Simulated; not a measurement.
# AlCu3: a strain scan and further scans, part 2 of 2

The task, for AlCu3: see how energy and stress answer to the strain pattern (0, 0, 0, 1, 0, 0) and measure how stiffly every Cu atom is held.

DFT r2SCAN, scalar-relativistic, plane waves, PAW. Earlier steps stand in the parts before.

### Step 9. Point x = -0.200 Å

File input.yaml:

```yaml
crystal:
  lattice:
    - [5.1551420882, 0.0, 0.0]
    - [-2.5775710441, 4.4644840085, 0.0]
    - [0.0, 0.0, 4.1887273067]
  atoms:
    - { symbol: Al, position: [0.6666666667, 0.3333333333, 0.25] }
    - { symbol: Al, position: [0.3333333333, 0.6666666667, 0.75] }
    - { symbol: Cu, position: [0.3697230086, 0.1654633969, 0.75] }
    - { symbol: Cu, position: [0.8733328179, 0.1654633969, 0.75] }
    - { symbol: Cu, position: [0.8733328179, 0.6690732062, 0.75] }
    - { symbol: Cu, position: [0.707869421, 0.8345366031, 0.25] }
    - { symbol: Cu, position: [0.2042596117, 0.8345366031, 0.25] }
    - { symbol: Cu, position: [0.2042596117, 0.3309267938, 0.25] }
basis:
  ecutwfc: 500
kpoints:
  mp_grid: { grid: [12, 12, 10] }
hamiltonian:
  xc: r2scan
scf:
  occupations: { method: gaussian, width: 0.15 }
output:
  forces: true
  stress: true
  eigenvalues: true
```

Started as:

```sh
dft run input.yaml --threads 2 --pin off --max-ram 5120MiB --backend cpu --events-out ev --progress --plain --runs-dir out
```

Standard output (excerpt; [...] marks lines left out):

```text
Warning: RAYON_NUM_THREADS=2 ignored (pool sized by the plan → 2); use --threads N
[...]
Pseudopotentials: kind: paw
Pseudopotential: Al, paw, valence charge 3, recommended cutoff 500 eV (meta_gga), Al.paw
Pseudopotential: Cu, paw, valence charge 19, recommended cutoff 500 eV (meta_gga), Cu.paw
Functional definition: r2SCAN
[...]
Crystal: 8 atoms, lattice volume = 96.404 Å³
Basis set: ecut = 500 eV, 2439 PW (Γ), exchange–correlation on 160×160×128 points (64 copies of the dense FFT grid, shifted against one another)
Bands: 72, of which v1, the nominal top of the filled ones, is band 60 counted from 1 (59 counted from 0)
Symmetry: 4 space group operations
Space group: Ama2 (ITA 40), of the structure as read, at distance tolerance 4.6e-5 Å
k-points: 258 of 1440 (time reversal used)
[...]
SCF converged after 10 iterations
Free energy (F): -40869.542948 eV
[...]
E sigma→0 (E₀):  -40869.529718 eV
Entropy (-TS):   -0.026458 eV (-3.307 meV/atom)
Fermi energy:    15.266004 eV
[...]
--- Forces (eV/Å), atoms counted from 1 ---
  atom   1  Al     1.58671416     0.08976256     0.00000000
  atom   2  Al     1.58671416    -0.08976256     0.00000000
  atom   3  Cu    -0.41204464     0.14437290     0.00000000
  atom   4  Cu    -0.38156541    -0.19450510     0.00000000
  atom   5  Cu    -0.79304122    -0.02367426     0.00000000
  atom   6  Cu    -0.38156541     0.19450510     0.00000000
  atom   7  Cu    -0.41204464    -0.14437290     0.00000000
  atom   8  Cu    -0.79304122     0.02367426     0.00000000
[...]
--- Stress (GPa, compression-positive) ---
        2.553664       0.000000       0.000000
        0.000000       1.119990       0.000000
        0.000000       0.000000       0.949132
  P = ⅓ Tr σ = 1.5409 GPa (15.409 kbar)
--- Band table (eV; the first three rows and the last of 258) ---
[...]
```

Wall time 3.8 min (2 threads of Arm Neoverse V1, shared host); peak memory 1.7 GiB.

### Step 10. x = 0.150 Å

File input.yaml:

```yaml
crystal:
  lattice:
    - [5.1551420882, 0.0, 0.0]
    - [-2.5775710441, 4.4644840085, 0.0]
    - [0.0, 0.0, 4.1887273067]
  atoms:
    - { symbol: Al, position: [0.6666666667, 0.3333333333, 0.25] }
    - { symbol: Al, position: [0.3333333333, 0.6666666667, 0.75] }
    - { symbol: Cu, position: [0.3018296327, 0.1654633969, 0.75] }
    - { symbol: Cu, position: [0.805439442, 0.1654633969, 0.75] }
    - { symbol: Cu, position: [0.805439442, 0.6690732062, 0.75] }
    - { symbol: Cu, position: [0.6399760451, 0.8345366031, 0.25] }
    - { symbol: Cu, position: [0.1363662358, 0.8345366031, 0.25] }
    - { symbol: Cu, position: [0.1363662358, 0.3309267938, 0.25] }
basis:
  ecutwfc: 500
kpoints:
  mp_grid: { grid: [12, 12, 10] }
hamiltonian:
  xc: r2scan
scf:
  occupations: { method: gaussian, width: 0.15 }
output:
  forces: true
  stress: true
  eigenvalues: true
```

Started as:

```sh
dft run input.yaml --threads 2 --pin off --max-ram 5120MiB --backend cpu --events-out ev --progress --plain --runs-dir out
```

Standard output (excerpt; [...] marks lines left out):

```text
Warning: RAYON_NUM_THREADS=2 ignored (pool sized by the plan → 2); use --threads N
[...]
Pseudopotentials: kind: paw
Pseudopotential: Al, paw, valence charge 3, recommended cutoff 500 eV (meta_gga), Al.paw
Pseudopotential: Cu, paw, valence charge 19, recommended cutoff 500 eV (meta_gga), Cu.paw
Functional definition: r2SCAN
[...]
Crystal: 8 atoms, lattice volume = 96.404 Å³
Basis set: ecut = 500 eV, 2439 PW (Γ), exchange–correlation on 160×160×128 points (64 copies of the dense FFT grid, shifted against one another)
Bands: 72, of which v1, the nominal top of the filled ones, is band 60 counted from 1 (59 counted from 0)
Symmetry: 4 space group operations
Space group: Ama2 (ITA 40), of the structure as read, at distance tolerance 4.6e-5 Å
k-points: 258 of 1440 (time reversal used)
[...]
SCF converged after 10 iterations
Free energy (F): -40869.680474 eV
[...]
E sigma→0 (E₀):  -40869.667352 eV
Entropy (-TS):   -0.026243 eV (-3.280 meV/atom)
Fermi energy:    15.264421 eV
[...]
--- Forces (eV/Å), atoms counted from 1 ---
  atom   1  Al    -1.16768204     0.05093169     0.00000000
  atom   2  Al    -1.16768204    -0.05093169     0.00000000
  atom   3  Cu     0.29333914    -0.14082045     0.00000000
  atom   4  Cu     0.30974999     0.11324857     0.00000000
  atom   5  Cu     0.56453454    -0.01420328     0.00000000
  atom   6  Cu     0.30974999    -0.11324857     0.00000000
  atom   7  Cu     0.29333914     0.14082045     0.00000000
  atom   8  Cu     0.56453454     0.01420328     0.00000000
[...]
--- Stress (GPa, compression-positive) ---
        1.436409       0.000000       0.000000
        0.000000       0.648701       0.000000
        0.000000       0.000000       0.529711
  P = ⅓ Tr σ = 0.8716 GPa (8.716 kbar)
--- Band table (eV; the first three rows and the last of 258) ---
[...]
```

It took 3.8 min on 2 threads of Arm Neoverse V1, shared host; peak memory 1.7 GiB.

### Step 11. x = -0.100 Å

File input.yaml:

```yaml
crystal:
  lattice:
    - [5.1551420882, 0.0, 0.0]
    - [-2.5775710441, 4.4644840085, 0.0]
    - [0.0, 0.0, 4.1887273067]
  atoms:
    - { symbol: Al, position: [0.6666666667, 0.3333333333, 0.25] }
    - { symbol: Al, position: [0.3333333333, 0.6666666667, 0.75] }
    - { symbol: Cu, position: [0.3503249012, 0.1654633969, 0.75] }
    - { symbol: Cu, position: [0.8539347105, 0.1654633969, 0.75] }
    - { symbol: Cu, position: [0.8539347105, 0.6690732062, 0.75] }
    - { symbol: Cu, position: [0.6884713136, 0.8345366031, 0.25] }
    - { symbol: Cu, position: [0.1848615043, 0.8345366031, 0.25] }
    - { symbol: Cu, position: [0.1848615043, 0.3309267938, 0.25] }
basis:
  ecutwfc: 500
kpoints:
  mp_grid: { grid: [12, 12, 10] }
hamiltonian:
  xc: r2scan
scf:
  occupations: { method: gaussian, width: 0.15 }
output:
  forces: true
  stress: true
  eigenvalues: true
  write_density: true
  write_potential: true
  elf: true
  volumetric_format: npy
```

Started as:

```sh
dft run input.yaml --threads 2 --pin off --max-ram 5120MiB --backend cpu --events-out ev --progress --plain --runs-dir out
```

Standard output:

```text
Warning: RAYON_NUM_THREADS=2 ignored (pool sized by the plan → 2); use --threads N
Engine: dft, aarch64-unknown-linux-gnu
Pseudopotentials: kind: paw
Pseudopotential: Al, paw, valence charge 3, recommended cutoff 500 eV (meta_gga), Al.paw
Pseudopotential: Cu, paw, valence charge 19, recommended cutoff 500 eV (meta_gga), Cu.paw
Functional definition: r2SCAN
  parameter k0 = 0.174
  parameter k1 = 0.065
  parameter a1 = 4.9479
  exchange = r2scan_x(k0 = k0, k1 = k1, a1 = a1)
  correlation = r2scan_c
Crystal: 8 atoms, lattice volume = 96.404 Å³
Basis set: ecut = 500 eV, 2439 PW (Γ), exchange–correlation on 160×160×128 points (64 copies of the dense FFT grid, shifted against one another)
Bands: 72, of which v1, the nominal top of the filled ones, is band 60 counted from 1 (59 counted from 0)
Symmetry: 4 space group operations
Space group: Ama2 (ITA 40), of the structure as read, at distance tolerance 4.6e-5 Å
k-points: 258 of 1440 (time reversal used)
Non-local potential: Al, projectors of the file, l = 0: 2, l = 1: 2, l = 2: 1
Non-local potential: Cu, projectors of the file, l = 0: 3, l = 1: 2, l = 2: 3, l = 3: 1
PAW form: soft (Blöchl's): semilocal exchange-correlation on the pseudo side does not see the compensation charge
PAW frozen core: Al, regenerated for the run's functional (the file was generated under x = pbe(κ = 0.804, μ = 0.2195149727645171), c = pbe(β = 0.06672455060314922))
PAW frozen core: Cu, regenerated for the run's functional (the file was generated under x = pbe(κ = 0.804, μ = 0.2195149727645171), c = pbe(β = 0.06672455060314922))
PAW one-centre angular grid: Al, 302 points (default); XC on 160 Gauss nodes
PAW one-centre angular grid: Cu, 590 points (default); XC on 160 Gauss nodes
Initial density: superposition of atomic densities (neutral atoms: chi_scale 0, normalization atom), corrected by the library's trained network
Initial wavefunctions: pseudopotential atomic-orbital guess
Functional: x = r2scan, c = r2scan; τ floored in thin density (d = 2e-4 eV/Å³)
SCF iter   1: F=—  HF=-40869.886063 eV  |F-HF|=—  |Δ(HF+E_count)|=         —  Δρ=3.65e-2  dr2=7.84e-1  dr2_τ=1.59e-2  ethr=1.77e-3  ⟨swp⟩=5.1  Hψ=66904  notcnv=0  defer=111
preconditioner: auto → Kerker (q_TF=auto, 2.830 Å⁻¹)  [metal: Δε(μ)=0.014 eV  Ē_g=9.486 eV  σ=0.150 eV  W_gap=0.05  n_scr=32 (ndim 8)  ℏωp=32.1 eV  f_vac=0.000  D(μ)=2.29/eV (n_scr^D=20)]
SCF iter   2: F=—  HF=-40869.851035 eV  |F-HF|=—  |Δ(HF+E_count)|=   3.50e-2  Δρ=1.44e-2  dr2=8.41e-2  dr2_τ=6.65e-3  ethr=6.53e-4  ⟨swp⟩=2.0  Hψ=31779  notcnv=0  defer=1253
SCF iter   3: F=—  HF=-40869.789201 eV  |F-HF|=—  |Δ(HF+E_count)|=   6.18e-2  Δρ=7.63e-3  dr2=4.99e-2  dr2_τ=2.11e-4  ethr=7.01e-5  ⟨swp⟩=2.1  Hψ=33826  notcnv=0  defer=1253
SCF iter   4: F=—  HF=-40869.776668 eV  |F-HF|=—  |Δ(HF+E_count)|=   1.25e-2  Δρ=1.37e-3  dr2=2.62e-3  dr2_τ=3.71e-5  ethr=4.16e-5  ⟨swp⟩=1.2  Hψ=21647  notcnv=0  defer=1245
SCF iter   5: F=—  HF=-40869.778497 eV  |F-HF|=—  |Δ(HF+E_count)|=   1.83e-3  Δρ=3.24e-3  dr2=6.63e-3  dr2_τ=3.58e-5  ethr=2.19e-6  ⟨swp⟩=2.0  Hψ=32215  notcnv=0  defer=1245
SCF iter   6: F=—  HF=-40869.777216 eV  |F-HF|=—  |Δ(HF+E_count)|=   1.28e-3  Δρ=5.32e-4  dr2=3.29e-4  dr2_τ=3.08e-6  ethr=2.19e-6  ⟨swp⟩=2.0  Hψ=25997  notcnv=0  defer=1245
SCF iter   7: F=—  HF=-40869.777129 eV  |F-HF|=—  |Δ(HF+E_count)|=   8.73e-5  Δρ=2.35e-4  dr2=3.89e-5  dr2_τ=1.81e-7  ethr=2.74e-7  ⟨swp⟩=2.0  Hψ=26601  notcnv=0  defer=1245
SCF iter   8: F=—  HF=-40869.777129 eV  |F-HF|=—  |Δ(HF+E_count)|=   3.17e-7  Δρ=8.61e-5  dr2=4.42e-6  dr2_τ=2.87e-8  ethr=3.24e-8  ⟨swp⟩=2.0  Hψ=26620  notcnv=0  defer=1245
SCF iter   9: F=—  HF=-40869.777129 eV  |F-HF|=—  |Δ(HF+E_count)|=   6.01e-7  Δρ=1.06e-4  dr2=6.74e-6  dr2_τ=3.76e-8  ethr=3.69e-9  ⟨swp⟩=2.0  Hψ=32341  notcnv=0  defer=1245
```

It took 2.9 min on 2 threads of Arm Neoverse V1, shared host.

Time ran out before the run ended; nothing from it is used below.

### Step 12. All points together

```csv
point,energy above the reference (meV/cell),pressure (GPa),largest force (eV/Å)
x = -0.200 Å,310.6,1.5,1.59
x = 0.150 Å,173.0,0.9,1.17
```

### Step 13. Outcome

The summary covers parts 1 to 2.

```
                                                                            quantity                           value
slope of the stress at ε = 0, from the points at -0.0300, 0 and 0.0450 (strain scan)                          54 GPa
                                      points finished (sublattice displacement scan)                               2
                                    costliest of them (sublattice displacement scan)  310.6 meV/cell at x = -0.200 Å
```

Strain scan: the slope of the stress at zero strain, 54 GPa, estimates C44 with clamped ions in this Cartesian frame; letting the atoms relax could not make it stiffer. The step is wide, so higher orders mix in. The undisturbed cell stays the lowest of the sampled points. Sublattice displacement scan: no fit is made from so few points.
